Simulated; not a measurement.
# Hf2Sc3N: what a guessed cell relaxes into, part 4 of 4

The task: take a trial cell of Hf2Sc3N to zero force and stress.

DFT PBE, scalar-relativistic, plane waves, PAW.

### Step 6. Full relaxation

The end of the coarse run is made exact in the group found at a tolerance of 0.06 Å and reduced to its primitive cell.

Input file input.yaml:

```yaml
crystal:
  lattice:
    - [5.5487906612, 0.0, 0.0]
    - [-2.7743953306, 4.8053936728, 0.0]
    - [0.0, 0.0, 5.3340052486]
  atoms:
    - { symbol: Hf, position: [0.6666666667, 0.3333333333, 0.0] }
    - { symbol: Hf, position: [0.3333333333, 0.6666666667, 0.0] }
    - { symbol: Sc, position: [0.5, 0.0, 0.5] }
    - { symbol: Sc, position: [0.0, 0.5, 0.5] }
    - { symbol: Sc, position: [0.5, 0.5, 0.5] }
    - { symbol: "N", position: [0.0, 0.0, 0.0] }
basis:
  ecutwfc: 420
kpoints:
  mp_grid: { grid: [12, 12, 8] }
hamiltonian:
  xc: pbe
scf:
  occupations: { method: gaussian, width: 0.1 }
output:
  forces: true
  stress: true
  eigenvalues: true
  write_density: true
  write_potential: true
  elf: true
  volumetric_format: npy
relax:
  adjacent_minimum: "off"
  f_tol: 0.01
  max_steps: 80
  cell: { stress_tol: 0.05 }
```

The run is started by

```console
$ dft run input.yaml --threads 1 --pin off --max-ram 2560MiB --backend cpu --events-out ev --progress --plain --runs-dir out
```

Output:

```text
Warning: RAYON_NUM_THREADS=1 ignored (pool sized by the plan → 1); use --threads N
Engine: dft, aarch64-unknown-linux-gnu
Pseudopotentials: kind: paw
Pseudopotential: Hf, paw, valence charge 26, recommended cutoff 420 eV (normal), Hf.paw
Pseudopotential: Sc, paw, valence charge 11, recommended cutoff 420 eV (normal), Sc.paw
Pseudopotential: N, paw, valence charge 5, recommended cutoff 420 eV (normal), N.paw
Functional definition: PBE
  parameter kappa = 0.804
  parameter beta = 0.06672455060314922
  exchange = pbe_x(kappa = kappa, mu = beta*pi^2/3)
  correlation = pbe_c(beta = beta)
Crystal: 6 atoms, lattice volume = 142.227 Å³
Basis set: ecut = 420 eV, 2777 PW (Γ), exchange–correlation on 80×80×72 points (8 copies of the dense FFT grid, shifted against one another)
Bands: 54, of which v1, the nominal top of the filled ones, is band 45 counted from 1 (44 counted from 0)
Symmetry: 24 space group operations
Space group: P6/mmm (ITA 191), of the structure as read, at distance tolerance 5.2e-5 Å
k-points: 95 of 1152
Non-local potential: Hf, projectors of the file, l = 0: 3, l = 1: 2, l = 2: 2, l = 3: 3
Non-local potential: Sc, projectors of the file, l = 0: 3, l = 1: 2, l = 2: 3, l = 3: 1
Non-local potential: N, projectors of the file, l = 0: 2, l = 1: 2, l = 2: 1
PAW form: soft (Blöchl's): semilocal exchange-correlation on the pseudo side does not see the compensation charge
PAW one-centre angular grid: Hf, 590 points (default); XC on 64 Gauss nodes
PAW one-centre angular grid: Sc, 590 points (default); XC on 64 Gauss nodes
PAW one-centre angular grid: N, 110 points (default); XC on 64 Gauss nodes
Initial density: superposition of atomic densities (neutral atoms: chi_scale 0, normalization atom), corrected by the library's trained network
Initial wavefunctions: pseudopotential atomic-orbital guess
Functional: x = pbe(κ = 0.804, μ = 0.2195149727645171), c = pbe(β = 0.06672455060314922)
SCF iter   1: F=—  HF=-38225.236930 eV  |F-HF|=—  |Δ(HF+E_count)|=         —  Δρ=1.40e-2  dr2=6.07e-1  ethr=1.77e-3  ⟨swp⟩=5.7  Hψ=17178  notcnv=0
preconditioner: auto → LDOS  [metal: Δε(μ)=0.002 eV  Ē_g=8.665 eV  σ=0.100 eV  W_gap=0.01  n_scr=28 (ndim 8)  ℏωp=22.0 eV  f_vac=0.013  D(μ)=11.51/eV (n_scr^D=144)  β→1.0]
SCF iter   2: F=—  HF=-38225.191426 eV  |F-HF|=—  |Δ(HF+E_count)|=   4.55e-2  Δρ=3.94e-3  dr2=1.50e-2  ethr=6.74e-4  ⟨swp⟩=2.0  Hψ=6552  notcnv=0  defer=106
preconditioner: auto → Kerker (q_TF=auto, 2.528 Å⁻¹)  [metal: Δε(μ)=0.002 eV  Ē_g=8.694 eV  σ=0.100 eV  W_gap=0.01  n_scr=28 (ndim 8)  ℏωp=22.0 eV  f_vac=0.007  D(μ)=11.72/eV (n_scr^D=144)  β→0.5]
SCF iter   3: F=—  HF=-38225.191703 eV  |F-HF|=—  |Δ(HF+E_count)|=   2.77e-4  Δρ=1.52e-3  dr2=2.59e-3  ethr=1.66e-5  ⟨swp⟩=2.1  Hψ=6078  notcnv=0  defer=106
SCF iter   4: F=—  HF=-38225.192435 eV  |F-HF|=—  |Δ(HF+E_count)|=   7.32e-4  Δρ=4.73e-4  dr2=5.58e-4  ethr=2.87e-6  ⟨swp⟩=2.1  Hψ=7578  notcnv=0  defer=106
SCF iter   5: F=—  HF=-38225.192180 eV  |F-HF|=—  |Δ(HF+E_count)|=   2.55e-4  Δρ=2.75e-4  dr2=1.58e-4  ethr=6.20e-7  ⟨swp⟩=2.0  Hψ=9306  notcnv=0  defer=106
SCF iter   6: F=—  HF=-38225.192172 eV  |F-HF|=—  |Δ(HF+E_count)|=   7.85e-6  Δρ=8.65e-5  dr2=2.91e-5  ethr=1.76e-7  ⟨swp⟩=2.0  Hψ=6854  notcnv=0  defer=106
SCF iter   7: F=—  HF=-38225.192157 eV  |F-HF|=—  |Δ(HF+E_count)|=   1.56e-5  Δρ=2.90e-5  dr2=2.68e-6  ethr=3.23e-8  ⟨swp⟩=2.0  Hψ=5719  notcnv=0  defer=97
SCF iter   8: F=—  HF=-38225.192157 eV  |F-HF|=—  |Δ(HF+E_count)|=   4.60e-8  Δρ=8.44e-6  dr2=1.12e-7  ethr=2.97e-9  ⟨swp⟩=2.0  Hψ=7394  notcnv=0  defer=97
SCF iter   9: F=-38225.192157 eV  HF=-38225.192157 eV  |F-HF|=4.65e-9  |Δ(HF+E_count)|=   5.31e-8  Δρ=2.37e-6  dr2=7.85e-9  ethr=1.11e-10  ⟨swp⟩=12.4  Hψ=31612  notcnv=0
SCF 1 converged in 9 iterations: F = -38225.192157 eV  dr2 = 7.85e-9
relax step   1: F+E_penalty+E_count = -38225.19215692 eV  Δ(F+E_penalty+E_count) = +0.000e0 eV  max|allowed force component| = 9.252e-17 eV/Å  Δτ_max = 0.0000 Å  P = +0.022 GPa  Ω = 142.227 Å³  (9 SCF iters, dr2 threshold 1.00e-7 eV, accepted)
Crystal: 6 atoms, lattice volume = 142.319 Å³
Initial density: handed on by an earlier stage of this run
Initial wavefunctions: those handed on with the density
iter 1 solved again at ethr=2.85e-7 eV; its pass at ethr=3.10e-3 eV (dr2=2.57e-4 eV) is discarded
SCF iter   1: F=—  HF=-38225.192187 eV  |F-HF|=—  |Δ(HF+E_count)|=         —  Δρ=2.73e-4  dr2=2.59e-4  ethr=2.85e-7  ⟨swp⟩=2.1  Hψ=22271  notcnv=0
preconditioner: auto → Kerker (q_TF=auto, 2.528 Å⁻¹)  [metal: Δε(μ)=0.002 eV  Ē_g=8.712 eV  σ=0.100 eV  W_gap=0.01  n_scr=28 (ndim 8)  ℏωp=22.0 eV  f_vac=0.004  D(μ)=11.69/eV (n_scr^D=144)]
SCF iter   2: F=—  HF=-38225.192179 eV  |F-HF|=—  |Δ(HF+E_count)|=   8.65e-6  Δρ=1.14e-4  dr2=5.29e-5  ethr=2.85e-7  ⟨swp⟩=1.3  Hψ=5165  notcnv=0
SCF iter   3: F=—  HF=-38225.192145 eV  |F-HF|=—  |Δ(HF+E_count)|=   3.39e-5  Δρ=2.28e-5  dr2=2.34e-6  ethr=5.88e-8  ⟨swp⟩=1.6  Hψ=5191  notcnv=0
SCF iter   4: F=—  HF=-38225.192140 eV  |F-HF|=—  |Δ(HF+E_count)|=   4.77e-6  Δρ=1.24e-5  dr2=3.78e-7  ethr=2.60e-9  ⟨swp⟩=2.0  Hψ=7478  notcnv=0
SCF iter   5: F=—  HF=-38225.192140 eV  |F-HF|=—  |Δ(HF+E_count)|=   2.24e-7  Δρ=6.37e-6  dr2=1.12e-7  ethr=4.20e-10  ⟨swp⟩=2.0  Hψ=9411  notcnv=0
SCF iter   6: F=-38225.192140 eV  HF=-38225.192140 eV  |F-HF|=1.16e-10  |Δ(HF+E_count)|=   1.65e-8  Δρ=2.32e-6  dr2=1.06e-8  ethr=1.72e-11  ⟨swp⟩=5.3  Hψ=30576  notcnv=0
SCF 2 converged in 6 iterations: F = -38225.192140 eV  dr2 = 1.06e-8
relax step   2: F+E_penalty+E_count = -38225.19213987 eV  Δ(F+E_penalty+E_count) = +1.705e-5 eV  max|allowed force component| = 1.850e-17 eV/Å  Δτ_max = 0.0000 Å  P = -0.023 GPa  Ω = 142.319 Å³  energy of the carried Pulay correction = -4.644e-5 eV  (6 SCF iters, dr2 threshold 1.55e-8 eV, accepted)
Initial wavefunctions: pseudopotential atomic-orbital guess (no wavefunctions were taken with the density)
iter 1 solved again at ethr=5.37e-7 eV; its pass at ethr=3.10e-3 eV (dr2=4.83e-4 eV) is discarded
SCF iter   1: F=—  HF=-38225.192207 eV  |F-HF|=—  |Δ(HF+E_count)|=         —  Δρ=3.43e-6  dr2=1.56e-8  ethr=5.37e-7  ⟨swp⟩=3.0  Hψ=29043  notcnv=0
eigensolver tolerance schedule: the retry pair's looser diagonalisation over-reported the residual by 31070.09 of it (diagonalisation noise at an unbounded share of the residual, at the tolerance the schedule requests for it); recorded, not acted on — ethr = c·dr2/N_el stays at c = 1.0e-1
SCF iter   2: F=—  HF=-38225.192182 eV  |F-HF|=—  |Δ(HF+E_count)|=   2.43e-5  Δρ=2.10e-6  dr2=7.29e-9  ethr=1.73e-11  ⟨swp⟩=3.2  Hψ=12364  notcnv=0
SCF iter   3: F=—  HF=-38225.192182 eV  |F-HF|=—  |Δ(HF+E_count)|=   1.30e-9  Δρ=1.14e-6  dr2=3.22e-9  ethr=8.10e-12  ⟨swp⟩=2.0  Hψ=8676  notcnv=0
SCF iter   4: F=—  HF=-38225.192182 eV  |F-HF|=—  |Δ(HF+E_count)|=  7.71e-10  Δρ=5.49e-7  dr2=6.45e-10  ethr=3.58e-12  ⟨swp⟩=2.0  Hψ=7345  notcnv=0
SCF iter   5: F=—  HF=-38225.192182 eV  |F-HF|=—  |Δ(HF+E_count)|=  2.18e-11  Δρ=2.66e-7  dr2=1.99e-10  ethr=1.00e-12  ⟨swp⟩=2.4  Hψ=8897  notcnv=0
SCF iter   6: F=-38225.192182 eV  HF=-38225.192182 eV  |F-HF|=2.91e-11  |Δ(HF+E_count)|=  1.46e-11  Δρ=1.09e-7  dr2=2.30e-11  ethr=1.00e-12  ⟨swp⟩=4.7  Hψ=24209  notcnv=0
SCF 3 converged in 6 iterations: F = -38225.192182 eV  dr2 = 2.30e-11
relax step   3: F+E_penalty+E_count = -38225.19218243 eV  Δ(F+E_penalty+E_count) = -4.257e-5 eV  max|allowed force component| = 3.701e-17 eV/Å  Δτ_max = 0.0000 Å  P = -0.023 GPa  Ω = 142.319 Å³  stress off target by 2.46e-2 GPa  SCF on the basis re-selected at this cell (its energy is not comparable with the rows above)  (6 SCF iters)
basis re-selected at this cell: Δ(F+E_penalty+E_count) = -4.257e-5 eV, ΔP = +0.000 GPa vs the last step (what re-selecting the basis moved, of the pressure what is left beyond the Pulay correction that the steps carried, after the strain that the cell walked since its last selection, with what the two solves' SCF thresholds leave and, on support functions, any second-order correction that the steps lacked; it is no measure of the basis error at this ecutwfc). This SCF's stress stands 2.46e-2 GPa from its target on what of the cell is left free (relax.cell.stress_tol is 5.00e-2 GPa) and its largest allowed force component is 3.70e-17 eV/Å (relax.f_tol is 1.00e-2 eV/Å): within both
SCF converged after 6 iterations
Free energy (F): -38225.192182 eV
Harris-Foulkes:  -38225.192182 eV  (|F-HF|=2.91e-11)
Internal energy: -38225.133734 eV  (E = F + TS)
E sigma→0 (E₀):  -38225.162958 eV
Entropy (-TS):   -0.058448 eV (-9.741 meV/atom)
Fermi energy:    10.885362 eV
--- Per-component energies (eV) ---
  E_band       = -827.949043
  E_kinetic    = 1750.247527
  E_local      = -16702.666907  (includes V_loc(G=0)·N_el)
  E_nonlocal   = -2184.440659
  E_hartree    = 7410.365764
  E_xc         = -967.182639
  E_vxc        = -987.973406  (∫ρ·V_xc dr)
  E_paw        = -16849.292172  (= ΣΔE_a)
  E_vpaw       = 2476.152304  (= ΣTr[D̂ρ^β])
  E_aug_tail   = 0.000104  (compensation charges beyond the density's cutoff)
  E_ewald      = -10682.164752
  E_smearing   = -0.058448  (= −TS)
  E_closure    = 0.000000  (closes the sum)
  Σ components = -38225.192182   (vs F -38225.192182, Δ=0.00e0)
--- Forces (eV/Å), atoms counted from 1 ---
  atom   1  Hf     0.00000000    -0.00000000     0.00000000
  atom   2  Hf     0.00000000     0.00000000    -0.00000000
  atom   3  Sc     0.00000000     0.00000000     0.00000000
  atom   4  Sc     0.00000000     0.00000000     0.00000000
  atom   5  Sc     0.00000000     0.00000000     0.00000000
  atom   6  N     -0.00000000     0.00000000     0.00000000
  max |Σ_I F_I| component: 3.84e-29 eV/Å
--- Stress (GPa, compression-positive) ---
       -0.024562      -0.000000       0.000000
       -0.000000      -0.024562       0.000000
        0.000000       0.000000      -0.018535
  P = ⅓ Tr σ = -0.0226 GPa (-0.226 kbar)
--- Band table (eV; the first three rows and the last of 95) ---
  k-point 0: bands = ["-51.2549", "-51.2291", "-38.3754", "-38.1800", "-38.1800", "-20.0005", "-20.0005", "-19.9434", "-19.8508", "-19.7529", "-19.7529", "-17.6670", "-17.3424", "-17.3424", "-16.8980", "-16.7833", "-16.7723", "-16.7723", "-16.4855", "-16.4855", "-1.3285", "-1.2326", "-1.2325", "-1.2325", "-1.2295", "-1.2295", "-1.2295", "-1.2226", "-1.2226", "-1.2188", "-1.2188", "-1.2153", "-1.1978", "-1.1975", "-1.1956", "5.9779", "8.8203", "8.8574", "8.8574", "9.5604", "10.0575", "10.1047", "10.3773", "10.3773", "10.5996", "10.7126", "10.7126", "10.8433", "10.8433", "11.2395", "11.2395", "12.2157", "12.8147", "13.7504"]
  k-point 1: bands = ["-51.2549", "-51.2291", "-38.3754", "-38.1800", "-38.1800", "-20.0016", "-20.0016", "-19.9385", "-19.8540", "-19.7527", "-19.7527", "-17.6623", "-17.3427", "-17.3427", "-16.9057", "-16.7833", "-16.7706", "-16.7706", "-16.4857", "-16.4857", "-1.3268", "-1.2326", "-1.2323", "-1.2323", "-1.2296", "-1.2296", "-1.2296", "-1.2225", "-1.2225", "-1.2190", "-1.2190", "-1.2151", "-1.1978", "-1.1965", "-1.1956", "6.0885", "8.7955", "8.8302", "8.8302", "9.3023", "9.5013", "10.1934", "10.1934", "10.4019", "10.8292", "10.8292", "10.8796", "10.8796", "11.2924", "11.3821", "11.3821", "12.1279", "12.5861", "13.6006"]
  k-point 2: bands = ["-51.2548", "-51.2291", "-38.3756", "-38.1800", "-38.1800", "-20.0041", "-20.0041", "-19.9263", "-19.8617", "-19.7521", "-19.7521", "-17.6509", "-17.3433", "-17.3433", "-16.9242", "-16.7833", "-16.7664", "-16.7664", "-16.4860", "-16.4860", "-1.3229", "-1.2326", "-1.2318", "-1.2318", "-1.2300", "-1.2298", "-1.2298", "-1.2224", "-1.2224", "-1.2194", "-1.2194", "-1.2148", "-1.1978", "-1.1956", "-1.1938", "6.4047", "8.5612", "8.7710", "8.7710", "8.9241", "9.1123", "9.8905", "9.8905", "10.8186", "10.9801", "10.9801", "11.1516", "11.1516", "11.5507", "11.5507", "11.9023", "12.0994", "12.2530", "13.2943"]
  k-point 94: bands = ["-51.2420", "-51.2420", "-38.2790", "-38.2790", "-38.1802", "-20.0350", "-19.8886", "-19.8886", "-19.8812", "-19.8812", "-19.7234", "-17.2344", "-17.2319", "-17.2319", "-16.9154", "-16.9154", "-16.8558", "-16.8558", "-16.7609", "-16.6101", "-1.2656", "-1.2357", "-1.2311", "-1.2311", "-1.2309", "-1.2309", "-1.2180", "-1.2174", "-1.2174", "-1.2166", "-1.2161", "-1.2161", "-1.2109", "-1.2109", "-1.1888", "7.8269", "7.8269", "8.4629", "9.1407", "9.1407", "9.6390", "9.6390", "10.5390", "10.6558", "11.0693", "11.0693", "11.0796", "11.0796", "11.1780", "11.4409", "11.9224", "11.9224", "12.4844", "12.8296"]
--- Relaxed structure (2 steps of the walk, 2 accepted, 1 SCFs on fresh bases) ---
  F+E_penalty+E_count = -38225.19218243 eV   max|allowed force component| = 3.701e-17 eV/Å   (the final SCF, on the basis selected at the relaxed cell)
  cell:  # Å, volume = 142.3190 Å³
    - [5.54793366261851, 2.047286278510801e-34, 0.0]
    - [-2.773966831309255, 4.8046514903384745, 7.154597399848712e-20]
    - [0.0, 7.941630318053532e-20, 5.33912098480024]
  atoms:
    - { symbol: Hf, position: [0.6666666666666667, 0.3333333333333333, -1.0908587575630828e-34] }
    - { symbol: Hf, position: [0.3333333333333333, 0.6666666666666667, 1.0532429383367696e-34] }
    - { symbol: Sc, position: [0.5, -1.0532429383367696e-35, 0.4999999999999999] }
    - { symbol: Sc, position: [-2.775970787700834e-17, 0.49999999999999994, 0.4999999999999999] }
    - { symbol: Sc, position: [0.5, 0.49999999999999994, 0.4999999999999999] }
    - { symbol: N, position: [-4.983675516619893e-36, -8.280107807895859e-36, 4.897276149436842e-40] }
```

Wall time 4.7 min (1 thread of Arm Neoverse N1, shared host); peak memory 0.78 GiB.

Step by step:

```csv
step,energy from step 1 (eV/cell),largest force component (eV/Å),pressure (GPa),volume (Å³)
1,0.0000,0.0000,0.02,142.23
2,0.0000,0.0000,-0.02,142.32
3,0.0000,0.0000,-0.02,142.32
```

Step 1 is the start. Step 3 repeats the geometry before it on a plane-wave basis chosen anew for that cell, so its energy need not be comparable with the rows above.

|  | before | after | change |
| --- | --- | --- | --- |
| a (Å) | 5.549 | 5.548 | 0.0 % |
| b (Å) | 5.549 | 5.548 | 0.0 % |
| c (Å) | 5.334 | 5.339 | +0.1 % |
| volume (Å³/atom) | 23.70 | 23.72 | +0.1 % |
| shortest distance (Å) | 2.774 | 2.774 | 0.0 % |
| space group (0.01 Å) | P6/mmm | P6/mmm | same |

Forces and stress were held to the start's 24 operations: a distortion of lower symmetry was not tested.

Density in a lattice plane of the grid's cell (edges 5.55 and 5.55 Å, at 0.000 of the third edge), which holds Hf and N.

Values in e/Å³, 12 rows by 12 columns:
```
 2.36  0.71  0.17  0.10  0.17  0.29  0.28  0.16  0.10  0.16  0.67  2.27
 0.43  0.17  0.11  0.22  1.27  2.52  1.10  0.21  0.10  0.16  0.40  0.67
 0.11  0.10  0.22  2.37 13.78 13.78  2.37  0.22  0.10  0.12  0.16  0.16
 0.11  0.17  1.27 13.78 33.04 14.24  1.10  0.16  0.11  0.10  0.10  0.10
 0.16  0.29  2.52 13.78 14.24  2.90  0.28  0.16  0.16  0.22  0.21  0.16
 0.20  0.28  1.10  2.37  1.10  0.28  0.20  0.28  1.10  2.37  1.10  0.28
 0.16  0.16  0.21  0.22  0.16  0.16  0.28  2.90 14.24 13.78  2.52  0.29
 0.11  0.10  0.10  0.10  0.11  0.16  1.10 14.24 33.04 13.78  1.27  0.17
 0.11  0.16  0.16  0.12  0.10  0.22  2.37 13.78 13.78  2.37  0.22  0.10
 0.43  0.67  0.40  0.16  0.10  0.21  1.10  2.52  1.27  0.22  0.11  0.17
 2.36  2.27  0.67  0.16  0.10  0.16  0.28  0.29  0.17  0.10  0.17  0.71
 3.50  2.36  0.43  0.11  0.11  0.16  0.20  0.16  0.11  0.11  0.43  2.36
```
Columns run along the first of these edges and rows up along the second, over one cell in 12 and 12 even steps from the bottom left corner. Atoms in the plane (fractional): Hf at (0.67, 0.33), Hf at (0.33, 0.67), N at (1.00, 1.00).

ELF in the same plane.

Ten even steps from '0' (0.09) to '9' (0.85):
```
589852111222222111369985
998631000111100001479999
975210002344210001468999
532000257887520001356777
211002799999720011223432
110026999999510111111111
221148999997201221000011
321269999973113210000002
421258998631232101221012
421136763112421136763112
421012210123213689985212
320000001231137999996212
211000012210279999984112
111111111101599999962001
223432211002799999720011
577765310002578875200023
999986410001244320001257
999997410000111100013689
558996311122222211125898
048984212334443321248984
```
Columns run along the first of these edges and rows up along the second, over one cell in 24 and 20 even steps from the bottom left corner. Atoms in the plane (fractional): Hf at (0.67, 0.33), Hf at (0.33, 0.67), N at (1.00, 1.00).

Both are smooth fields of the valence electrons: close to the nuclei they are not physical.

Maxima of ELF outside the ion cores: 0.85 in the shell around N, 0.7 Å from N; 0.70 between the atoms, 1.8 Å from Hf.

### Step 7. Outcome

The summary covers parts 1 to 4. Changes of volume or cell count from the first structure of part 1.

| quantity | value |
| --- | --- |
| symmetry at the end (tolerance 0.05 Å) | space group P6/mmm (No. 191) |
| conventional cell | a = 5.548 Å, b = 5.548 Å, c = 5.339 Å, α = 90.00°, β = 90.00°, γ = 120.00° |
| volume | 23.72 Å³/atom |
| energy over the elements (uncorrected; H, N, O, F and Cl as molecules) | +1.50 eV/atom |
| gap on the mesh | none (metal) |

In words: The space group P6/mmm (No. 191) is kept, and the volume per atom grows by 41.9 % from the first guess. With a positive formation energy it can't be a ground state. No finished test with a distortion of lower symmetry is shown, so the end may be a saddle point. Spin-orbit coupling is left out for Hf. Other magnetic orders were not searched.
